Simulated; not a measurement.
**Ru3W: random packings**

Aim: for Ru3W, throw the atoms together at random, relax, and see how far above the crystal the cells end.

Computed with an electronic-structure code (DFT PBEsol, scalar-relativistic, plane waves, PAW, unless a step's input says otherwise).

1 further run of the same task is left out (it didn't finish).

### 1 The structure to begin with

It takes space group P6_3/mmc (No. 194, hexagonal). Conventional cell: a = 5.444 Å, b = 5.444 Å, c = 4.325 Å, α = 90.00°, β = 90.00°, γ = 120.00°. Ru (site symmetry mm2) is surrounded by 8 Ru at 2.67 to 2.73 Å and 4 W at 2.67 to 2.72 Å. Around W (site symmetry -6m2) lie 12 Ru at 2.67 to 2.72 Å.

Structure file:

```
Ru W
1.0
     5.44392    0.00000    0.00000
    -2.72196    4.71457    0.00000
     0.00000    0.00000    4.32451
Ru W
6 2
Direct
  0.16644 0.33287 0.25000
  0.66713 0.83356 0.25000
  0.16644 0.83356 0.25000
  0.83356 0.66713 0.75000
  0.33287 0.16644 0.75000
  0.83356 0.16644 0.75000
  0.33333 0.66667 0.75000
  0.66667 0.33333 0.25000
```

It goes back to an entry of the Materials Project, which need not be the stable form.

It is the result of an earlier relaxation at this level (volume 13.87 Å³/atom; gap on the mesh: none (metal)).

Its energy, with the smearing taken to zero, is -55412.6647 eV for the 8-atom cell on a 9×9×8 mesh; differences below count from it.

### 2 Next cell: atoms packed at random at 1.00 times the crystal's volume

9 Ru, 3 W were thrown into a skewed cell at random, at 1.00 times a reference volume of the solid, and pushed apart as soft spheres.

The cell holds 9 Ru, 3 W: a = 5.751 Å, b = 5.277 Å, c = 5.546 Å, α = 92.37°, β = 95.94°, γ = 84.34°.

### 3 Relaxing on a coarse mesh

A cheap relaxation: coarse mesh, no symmetry, loose thresholds.

Input file input.yaml:

```yaml
crystal:
  lattice:
    - [5.737333, 0.269215, -0.290031]
    - [0.269215, 5.268675, -0.104784]
    - [-0.290031, -0.104784, 5.537184]
  atoms:
    - { symbol: Ru, position: [0.1092405614, 0.9558494272, 0.4810896471] }
    - { symbol: Ru, position: [0.4389048558, 0.6363107556, 0.3009448785] }
    - { symbol: Ru, position: [0.7767637259, 0.7967142377, 0.6526595902] }
    - { symbol: Ru, position: [0.1093189492, 0.9558865376, 0.980486601] }
    - { symbol: Ru, position: [0.7773266189, 0.7962250068, 0.1526389198] }
    - { symbol: Ru, position: [0.4294886539, 0.1372699075, 0.775836501] }
    - { symbol: Ru, position: [0.4388933461, 0.6357623599, 0.8009863955] }
    - { symbol: Ru, position: [0.7607742257, 0.2990222279, 0.1017881284] }
    - { symbol: Ru, position: [0.7606526679, 0.2993604185, 0.6021306146] }
    - { symbol: W, position: [0.4288868102, 0.1381100712, 0.2757992701] }
    - { symbol: W, position: [0.1005978167, 0.4586514248, 0.9542708581] }
    - { symbol: W, position: [0.1004929559, 0.4585931855, 0.4544344575] }
  symmetry: { detect: false }
basis:
  ecutwfc: 420
kpoints:
  mp_grid: { grid: [2, 3, 3], shift: [0.5, 0.0, 0.0] }
hamiltonian:
  xc: pbesol
scf:
  occupations: { method: gaussian, width: 0.1 }
  lower_state_search: "off"
output:
  forces: true
  stress: true
  eigenvalues: true
relax:
  adjacent_minimum: "off"
  f_tol: 0.04
  max_steps: 70
  cell: { stress_tol: 0.3 }
```

On the command line:

```bash
$ dft run input.yaml --threads 2 --pin off --max-ram 5120MiB --backend cpu --events-out ev --progress --plain --runs-dir out
```

The log of the run (excerpt; [...] marks lines left out):

```text
Warning: RAYON_NUM_THREADS=2 ignored (pool sized by the plan → 2); use --threads N
[...]
Pseudopotentials: kind: paw
Pseudopotential: Ru, paw, valence charge 16, recommended cutoff 420 eV (normal), Ru.paw
Pseudopotential: W, paw, valence charge 14, recommended cutoff 420 eV (normal), W.paw
Functional definition: PBEsol
[...]
Crystal: 12 atoms, lattice volume = 166.488 Å³
Basis set: ecut = 420 eV, 3257 PW (Γ), exchange–correlation on 80×72×80 points (8 copies of the dense FFT grid, shifted against one another)
Bands: 112, of which v1, the nominal top of the filled ones, is band 93 counted from 1 (92 counted from 0)
Symmetry: 1 space group operations
k-points: 9 of 18 (time reversal used)
[...]
relax step   9: F+E_penalty+E_count = -83117.20460920 eV  Δ(F+E_penalty+E_count) = -9.572e-3 eV  max|allowed force component| = 1.312e-2 eV/Å  Δτ_max = 0.0000 Å  P = +0.209 GPa  Ω = 167.973 Å³  stress off target by 4.97e-1 GPa  SCF on the basis re-selected at this cell (its energy is not [...]
relax step  10: F+E_penalty+E_count = -83117.20474657 eV  Δ(F+E_penalty+E_count) = -1.374e-4 eV  max|allowed force component| = 8.917e-3 eV/Å  Δτ_max = 0.0012 Å  P = -0.191 GPa  Ω = 168.172 Å³  energy of the carried Pulay correction = -6.057e-5 eV  (6 SCF iters, dr2 threshold 6.18e-7 eV, accepted)
[...]
SCF iter   5: F=-83117.204811 eV  HF=-83117.204811 eV  |F-HF|=1.46e-11  |Δ(HF+E_count)|=  1.46e-11  Δρ=1.09e-8  dr2=3.44e-13  ethr=1.00e-12  ⟨swp⟩=1.0  Hψ=1008  notcnv=0
```

### 4 The output, continued: atoms packed at random at 1.00 times the crystal's volume

Output, continued:

```text
SCF iter   6: F=-83117.204811 eV  HF=-83117.204811 eV  |F-HF|=1.46e-11  |Δ(HF+E_count)|=  1.46e-11  Δρ=4.23e-9  dr2=2.26e-14  ethr=1.00e-12  ⟨swp⟩=2.0  Hψ=2074  notcnv=0
SCF 11 converged in 6 iterations: F = -83117.204811 eV  dr2 = 2.26e-14
relax step  11: F+E_penalty+E_count = -83117.20481142 eV  Δ(F+E_penalty+E_count) = -6.484e-5 eV  max|allowed force component| = 8.916e-3 eV/Å  Δτ_max = 0.0000 Å  P = -0.192 GPa  Ω = 168.172 Å³  stress off target by 2.85e-1 GPa  SCF on the basis re-selected at this cell (its energy is not comparable with the rows above)  (6 SCF iters)
basis re-selected at this cell: Δ(F+E_penalty+E_count) = -6.484e-5 eV, ΔP = -0.001 GPa vs the last step (what re-selecting the basis moved, of the pressure what is left beyond the Pulay correction that the steps carried, after the strain that the cell walked since its last selection, with what the two solves' SCF thresholds leave and, on support functions, any second-order correction that the steps lacked; it is no measure of the basis error at this ecutwfc). This SCF's stress stands 2.85e-1 GPa from its target on what of the cell is left free (relax.cell.stress_tol is 3.00e-1 GPa) and its largest allowed force component is 8.92e-3 eV/Å (relax.f_tol is 4.00e-2 eV/Å): within both
SCF converged after 6 iterations
Free energy (F): -83117.204811 eV
Harris-Foulkes:  -83117.204811 eV  (|F-HF|=1.46e-11)
Internal energy: -83117.150894 eV  (E = F + TS)
E sigma→0 (E₀):  -83117.177853 eV
Entropy (-TS):   -0.053918 eV (-4.493 meV/atom)
Fermi energy:    23.159086 eV
--- Per-component energies (eV) ---
  E_band       = -710.065833
  E_kinetic    = 5981.957059
  E_local      = -13326.773709  (includes V_loc(G=0)·N_el)
  E_nonlocal   = 3112.365243
  E_hartree    = 4386.018626
  E_xc         = -2503.404517
  E_vxc        = -2867.364157  (∫ρ·V_xc dr)
  E_paw        = -55902.782435  (= ΣΔE_a)
  E_vpaw       = -2382.285515  (= ΣTr[D̂ρ^β])
  E_aug_tail   = -0.002015  (compensation charges beyond the density's cutoff)
  E_ewald      = -24867.474184
  E_core_change = 2.945040  (= ΣΔE_core)
  E_smearing   = -0.053918  (= −TS)
  E_closure    = -0.000000  (closes the sum)
  Σ components = -83117.204811   (vs F -83117.204811, Δ=0.00e0)
--- Forces (eV/Å), atoms counted from 1 ---
  atom   1  Ru    -0.00391084    -0.00205713    -0.00121356
  atom   2  Ru    -0.00196406     0.00261449    -0.00299403
  atom   3  Ru    -0.00489411    -0.00156406    -0.00855100
  atom   4  Ru     0.00039038     0.00595736    -0.00431203
  atom   5  Ru     0.00354645    -0.00255258    -0.00111822
  atom   6  Ru    -0.00376081    -0.00566245     0.00540547
  atom   7  Ru     0.00248452     0.00504724    -0.00703361
  atom   8  Ru     0.00075560    -0.00035627     0.00891630
  atom   9  Ru     0.00361204    -0.00242566     0.00368595
  atom  10  W      0.00766125    -0.00023447     0.00122634
  atom  11  W     -0.00199726     0.00522517     0.00401106
  atom  12  W     -0.00192313    -0.00399165     0.00197731
  max |Σ_I F_I| component: 1.84e-8 eV/Å
--- Stress (GPa, compression-positive) ---
       -0.201919      -0.074049       0.019255
       -0.074049      -0.213708       0.006333
        0.019255       0.006333      -0.160190
  P = ⅓ Tr σ = -0.1919 GPa (-1.919 kbar)
--- Band table (eV; the first three rows and the last of 9) ---
  k-point 0: bands = ["-50.7948", "-50.6941", "-50.6074", "-49.5810", "-49.5194", "-49.4760", "-49.4605", "-49.4575", "-49.4512", "-49.4382", "-49.4056", "-49.4006", "-20.0143", "-19.9881", "-19.9542", "-19.9161", "-19.8246", "-19.7783", "-19.7660", "-19.7326", "-19.6344", "-19.5563", "-19.5400", "-19.4981", "-19.4673", "-19.4546", "-19.4035", "-19.3933", "-19.3674", "-19.3395", "-19.3107", "-19.2949", "-19.2711", "-19.2520", "-19.2351", "-19.2081", "-19.2007", "-19.1698", "-19.1613", "-15.3826", "-15.1166", "-15.0581", "-15.0256", "-14.9537", "-14.8581", "-14.8338", "-14.7826", "-14.4103", "15.1350", "17.0014", "17.1186", "17.1573", "17.2958", "17.3702", "17.3917", "17.4842", "17.5862", "17.6331", "17.7559", "17.7701", "18.4529", "18.9197", "19.0023", "19.1348", "19.8070", "19.8816", "19.9639", "20.1222", "20.1426", "20.1822", "20.4953", "20.5375", "20.6220", "20.7700", "20.8082", "20.8852", "20.9268", "20.9477", "20.9998", "21.1451", "21.1852", "22.0716", "22.1666", "22.4371", "22.6213", "22.7085", "22.7315", "22.8161", "22.8970", "23.0492", "23.0735", "23.3536", "23.4748", "23.5368", "23.7358", "23.9781", "24.1434", "24.6145", "24.6682", "24.7456", "25.0789", "25.2684", "25.3440", "25.5132", "25.6206", "25.7574", "25.9491", "26.0048", "26.3579", "26.5685", "26.6647", "26.7800"]
  k-point 1: bands = ["-50.7937", "-50.6832", "-50.6190", "-49.5621", "-49.5174", "-49.5004", "-49.4634", "-49.4541", "-49.4466", "-49.4304", "-49.4141", "-49.4023", "-19.9738", "-19.9445", "-19.9063", "-19.8583", "-19.7722", "-19.7434", "-19.7176", "-19.6655", "-19.6219", "-19.5941", "-19.5751", "-19.5170", "-19.4876", "-19.4450", "-19.4199", "-19.4074", "-19.3909", "-19.3579", "-19.3284", "-19.3235", "-19.3127", "-19.2954", "-19.2718", "-19.2470", "-19.2143", "-19.1871", "-19.1603", "-15.1908", "-15.0923", "-15.0692", "-15.0234", "-14.9378", "-14.8752", "-14.8583", "-14.7836", "-14.6386", "16.0804", "17.2346", "17.3930", "17.4952", "17.5706", "17.7185", "17.7981", "17.8884", "18.0406", "18.0823", "18.0977", "18.1437", "18.4774", "18.6409", "18.7742", "19.1650", "19.2893", "19.6540", "19.6956", "19.7827", "19.9419", "20.0368", "20.2608", "20.3409", "20.4552", "20.7040", "21.0658", "21.1687", "21.2543", "21.3225", "21.3664", "21.4118", "21.4619", "21.5880", "21.6422", "21.7638", "21.8254", "21.9495", "22.0202", "22.2413", "22.4492", "22.6976", "22.8067", "22.9721", "23.0518", "23.1186", "23.4252", "23.7204", "23.8461", "23.9906", "24.4146", "24.5531", "24.8239", "25.0060", "25.2066", "25.3661", "25.4867", "25.6200", "25.9305", "26.0487", "26.2930", "26.5713", "27.0254", "27.3800"]
  k-point 2: bands = ["-50.7940", "-50.6830", "-50.6190", "-49.5673", "-49.5106", "-49.4939", "-49.4659", "-49.4614", "-49.4461", "-49.4265", "-49.4138", "-49.4054", "-19.9488", "-19.9133", "-19.8893", "-19.8193", "-19.7539", "-19.7476", "-19.7332", "-19.6954", "-19.6641", "-19.6441", "-19.6113", "-19.5793", "-19.4714", "-19.4592", "-19.4217", "-19.4002", "-19.3669", "-19.3356", "-19.3200", "-19.3156", "-19.2982", "-19.2851", "-19.2707", "-19.2409", "-19.2114", "-19.1874", "-19.1562", "-15.2124", "-15.0995", "-15.0613", "-15.0197", "-14.9412", "-14.8753", "-14.8413", "-14.7737", "-14.6427", "15.6712", "17.0532", "17.3017", "17.4920", "17.6945", "17.7395", "17.8413", "17.9334", "18.0612", "18.1000", "18.3689", "18.3861", "18.4775", "18.6362", "18.8142", "19.1496", "19.2593", "19.2835", "19.4833", "19.8047", "20.0543", "20.3656", "20.4673", "20.5689", "20.9307", "20.9736", "21.0244", "21.0777", "21.1147", "21.2062", "21.2279", "21.2731", "21.3464", "21.4049", "21.5917", "21.8504", "21.9228", "21.9495", "22.2146", "22.3640", "22.5455", "22.7623", "22.8700", "23.0593", "23.2153", "23.4990", "23.6139", "23.7645", "23.8604", "23.9903", "24.2030", "24.3736", "24.6772", "24.8437", "25.0572", "25.2363", "25.4348", "25.5905", "25.7853", "25.8532", "26.0232", "26.2790", "26.6549", "26.8264"]
  k-point 8: bands = ["-50.7932", "-50.6826", "-50.6186", "-49.5493", "-49.5203", "-49.4884", "-49.4799", "-49.4630", "-49.4420", "-49.4329", "-49.4134", "-49.4040", "-19.9015", "-19.8465", "-19.8304", "-19.7989", "-19.7768", "-19.7573", "-19.7055", "-19.6530", "-19.6372", "-19.5808", "-19.5596", "-19.5283", "-19.4957", "-19.4782", "-19.4666", "-19.4353", "-19.4064", "-19.3709", "-19.3539", "-19.3330", "-19.3149", "-19.2957", "-19.2715", "-19.2555", "-19.2404", "-19.2228", "-19.1968", "-15.2084", "-15.1024", "-15.0694", "-15.0378", "-14.9571", "-14.8933", "-14.8493", "-14.7882", "-14.6384", "16.5232", "17.5699", "17.7240", "17.9854", "18.0230", "18.0478", "18.1777", "18.3657", "18.5144", "18.5829", "18.5930", "18.6494", "18.7171", "18.8848", "19.0826", "19.2143", "19.4313", "19.4980", "19.6415", "19.7088", "19.7498", "19.8722", "19.9008", "20.1276", "20.3541", "20.4044", "20.5191", "20.6456", "20.7193", "20.9545", "21.0699", "21.1457", "21.2051", "21.4934", "21.5837", "21.7033", "21.8535", "21.9085", "22.0270", "22.1196", "22.3769", "22.4378", "22.6082", "22.6663", "22.8294", "23.1545", "23.3207", "23.5664", "23.6485", "23.7503", "23.9565", "24.0934", "24.3610", "24.5263", "24.7415", "25.0718", "25.2356", "25.4359", "25.5081", "25.6441", "25.7377", "25.8235", "26.4553", "26.6447"]
--- Relaxed structure (9 steps of the walk, 9 accepted, 2 SCFs on fresh bases) ---
  F+E_penalty+E_count = -83117.20481142 eV   max|allowed force component| = 8.916e-3 eV/Å   (the final SCF, on the basis selected at the relaxed cell)
  cell:  # Å, volume = 168.1716 Å³
    - [5.951240705495138, 0.6485976915860172, -0.6353952293031442]
    - [0.6353224619889947, 5.3824827060011025, 0.027957858134672484]
    - [-0.6547534200882751, 0.028018022302969348, 5.390153876252132]
  atoms:
    - { symbol: Ru, position: [0.09665076746370602, 0.9700966817113605, 0.45995028632709156] }
    - { symbol: Ru, position: [0.44092415389017986, 0.6218040902913806, 0.2949368846584628] }
    - { symbol: Ru, position: [0.7690766931574524, 0.7980602594656143, 0.6286261317001172] }
    - { symbol: Ru, position: [0.10328895476962868, 0.9669657328633914, 0.9577264149002169] }
    - { symbol: Ru, position: [0.7674394962979968, 0.7982553556072481, 0.12543331908967018] }
    - { symbol: Ru, position: [0.4335760416727453, 0.13224777223703843, 0.7988334849944848] }
    - { symbol: Ru, position: [0.4411311730818662, 0.6285903783570536, 0.7971261072795354] }
    - { symbol: Ru, position: [0.7631587204714123, 0.2979157475196755, 0.12261784844856122] }
    - { symbol: Ru, position: [0.7690527336679438, 0.29947686347695773, 0.6282911975728576] }
    - { symbol: W, position: [0.45339404953703194, 0.11667651745613546, 0.3007133337390746] }
    - { symbol: W, position: [0.09756778186965068, 0.4683669677654638, 0.9577872443714598] }
    - { symbol: W, position: [0.09608062172038678, 0.4692991934486804, 0.4610236087184698] }
```

Wall time 2.1 min (2 threads of Arm Neoverse V2, shared host); peak memory 0.65 GiB.

Relaxation path:

| step | energy from step 1 (eV/cell) | largest force component (eV/Å) | pressure (GPa) | volume (Å³) |
| --- | --- | --- | --- | --- |
| 1 | 0.0000 | 0.8767 | 14.98 | 166.49 |
| 2 | -2.8614 | 0.8307 | -0.70 | 170.96 |
| 3 | -4.3169 | 0.6904 | 3.23 | 167.23 |
| 4 | -4.8606 | 0.3714 | 0.42 | 167.79 |
| 5 | -4.8809 | 0.2520 | -0.05 | 168.07 |
| 6 | -4.8991 | 0.1505 | -0.02 | 167.99 |
| 7 | -4.9012 | 0.0865 | -0.07 | 168.05 |
| 8 | -4.9027 | 0.0134 | 0.04 | 167.97 |
| 9 | -4.9123 | 0.0131 | 0.21 | 167.97 |
| 10 | -4.9124 | 0.0089 | -0.19 | 168.17 |
| 11 | -4.9125 | 0.0089 | -0.19 | 168.17 |

Step 1 is the start. Steps 9, 11 repeat the geometry before on a plane-wave basis chosen anew for that cell, so the energy can jump there without any move; the table keeps such jumps.

| input's cell | before | after | change |
| --- | --- | --- | --- |
| a (Å) | 5.751 | 6.020 | +4.7 % |
| b (Å) | 5.277 | 5.420 | +2.7 % |
| c (Å) | 5.546 | 5.430 | -2.1 % |
| α (°) | 92.37 | 90.22 | -2.15° |
| β (°) | 95.94 | 102.91 | +6.97° |
| γ (°) | 84.34 | 77.15 | -7.18° |
| volume (Å³/atom) | 13.87 | 14.01 | +1.0 % |

Largest move: W10, 0.19 Å, apart from the change of the cell.

### 5 The final cell at tighter settings

Input file input.yaml:

```yaml
crystal:
  lattice:
    - [5.951241, 0.648598, -0.635395]
    - [0.635322, 5.382483, 0.027958]
    - [-0.654753, 0.028018, 5.390154]
  atoms:
    - { symbol: Ru, position: [0.0966507675, 0.9700966817, 0.4599502863] }
    - { symbol: Ru, position: [0.4409241539, 0.6218040903, 0.2949368847] }
    - { symbol: Ru, position: [0.7690766932, 0.7980602595, 0.6286261317] }
    - { symbol: Ru, position: [0.1032889548, 0.9669657329, 0.9577264149] }
    - { symbol: Ru, position: [0.7674394963, 0.7982553556, 0.1254333191] }
    - { symbol: Ru, position: [0.4335760417, 0.1322477722, 0.798833485] }
    - { symbol: Ru, position: [0.4411311731, 0.6285903784, 0.7971261073] }
    - { symbol: Ru, position: [0.7631587205, 0.2979157475, 0.1226178484] }
    - { symbol: Ru, position: [0.7690527337, 0.2994768635, 0.6282911976] }
    - { symbol: W, position: [0.4533940495, 0.1166765175, 0.3007133337] }
    - { symbol: W, position: [0.0975677819, 0.4683669678, 0.9577872444] }
    - { symbol: W, position: [0.0960806217, 0.4692991934, 0.4610236087] }
basis:
  ecutwfc: 420
kpoints:
  mp_grid: { grid: [6, 6, 6] }
hamiltonian:
  xc: pbesol
scf:
  occupations: { method: gaussian, width: 0.1 }
  n_extra_bands: 8
output:
  forces: true
  stress: true
  eigenvalues: true
  populations: true
  dos:
    method: { smearing: { sigma: 0.1, scheme: gaussian } }
    projected: true
    de: 0.02
  write_density: true
  write_potential: true
  elf: true
  volumetric_format: npy
```

On the command line:

```bash
$ dft run input.yaml --threads 2 --pin off --max-ram 5120MiB --backend cpu --events-out ev --progress --plain --runs-dir out
```

The log of the run (excerpt; [...] marks lines left out):

```text
Warning: RAYON_NUM_THREADS=2 ignored (pool sized by the plan → 2); use --threads N
scf.n_extra_bands = 8 over 93 filled bands (N_el = 186.0): the run solves 101 bands
[...]
[... 4 set-up lines as earlier in the session ...]
[...]
Crystal: 12 atoms, lattice volume = 168.172 Å³
[...]
       -0.271007       0.363835      -1.153295
  P = ⅓ Tr σ = -0.6890 GPa (-6.890 kbar)
--- Band table (eV; the first three rows and the last of 112) ---
[...]
--- Löwdin populations: 12 sites ---
  site symbol       q [e]
     0     Ru     15.9595
     1     Ru     15.9759
     2     Ru     15.9589
     3     Ru     15.9640
     4     Ru     15.9755
     5     Ru     15.9770
     6     Ru     15.9426
     7     Ru     15.9659
     8     Ru     15.9715
     9      W     13.6900
    10      W     13.7141
    11      W     13.7061
  spilling = 0.006446 (of n_electrons = 186.000000)
```

Run time: 2.5 min. Hardware: 2 threads of Arm Neoverse V2, shared host; peak memory 1.5 GiB.

Per atom:

| atom | Löwdin electrons |
| --- | --- |
| Ru1 | 15.96 |
| Ru2 | 15.98 |
| Ru3 | 15.96 |
| Ru4 | 15.96 |
| Ru5 | 15.98 |
| Ru6 | 15.98 |
| Ru7 | 15.94 |
| Ru8 | 15.97 |
| Ru9 | 15.97 |
| W10 | 13.69 |
| W11 | 13.71 |
| W12 | 13.71 |

The Löwdin counts miss 1.20 of the 186 electrons, which the atomic orbitals do not span, so they are no charges.

Density in a lattice plane of the grid's cell (edges 5.42 and 5.43 Å, at 0.096 of the third edge), which holds Ru and W.

Ten even steps from ' ' (0.20 e/Å³) to '@' (9.95 e/Å³):
```
@@##==..        ::====--==++--..        ::**@@@@
%%**--..        ..--==++++==::          ..==##%%
==--..            ..------::..            ::--==
..                  ......                  ....
                                                
                                                
                                                
::..                ..::....                ..::
**==::          ..::--====--..          ..::++**
@@##--..        ..--++======--..        ::++%%@@
@@##==..        ::========++--..        ::++%%@@
%%**--..        ..--==++++==::          ..==##%%
==::..            ..::----::..            ..--==
..                    ....                    ..
                                                
                                                
                                                
....                ........                ....
++--..            ::--====--..          ..::==++
@@##--..        ..--++==++==::..        ::++%%@@
```
Columns run along the first of these edges and rows up along the second, over one cell in 24 and 20 even steps from the bottom left corner. Atoms in the plane (fractional): Ru at (0.97, 0.46), Ru at (0.97, 0.96), W at (0.47, 0.96), W at (0.47, 0.46).

ELF in the same plane.

Ten even steps from '0' (0.06) to '9' (0.71):
```
488534238940179523347962
798533226985698423336887
885333213699985223324689
542223321356642223322345
222223333333333333322222
333223334444444433323333
322223332233322233322223
653223311368752123322456
986333214799996323334789
698533237962389523347985
488644337940179523347962
898534326986798423336887
875334313699984223324689
432233322345532123322345
222233333333333333322222
333333344444444333222333
222233332233322233322222
643233322367752123322456
986334324799996223335789
698534337962489523347985
```
Columns run along the first of these edges and rows up along the second, over one cell in 24 and 20 even steps from the bottom left corner. Atoms in the plane (fractional): Ru at (0.97, 0.46), Ru at (0.97, 0.96), W at (0.47, 0.96), W at (0.47, 0.46).

Both are smooth fields of the valence electrons: close to the nuclei they are not physical.

Outside the cores ELF peaks at 0.51 between the atoms, 1.7 Å from W.

[end of part 1 of 3]
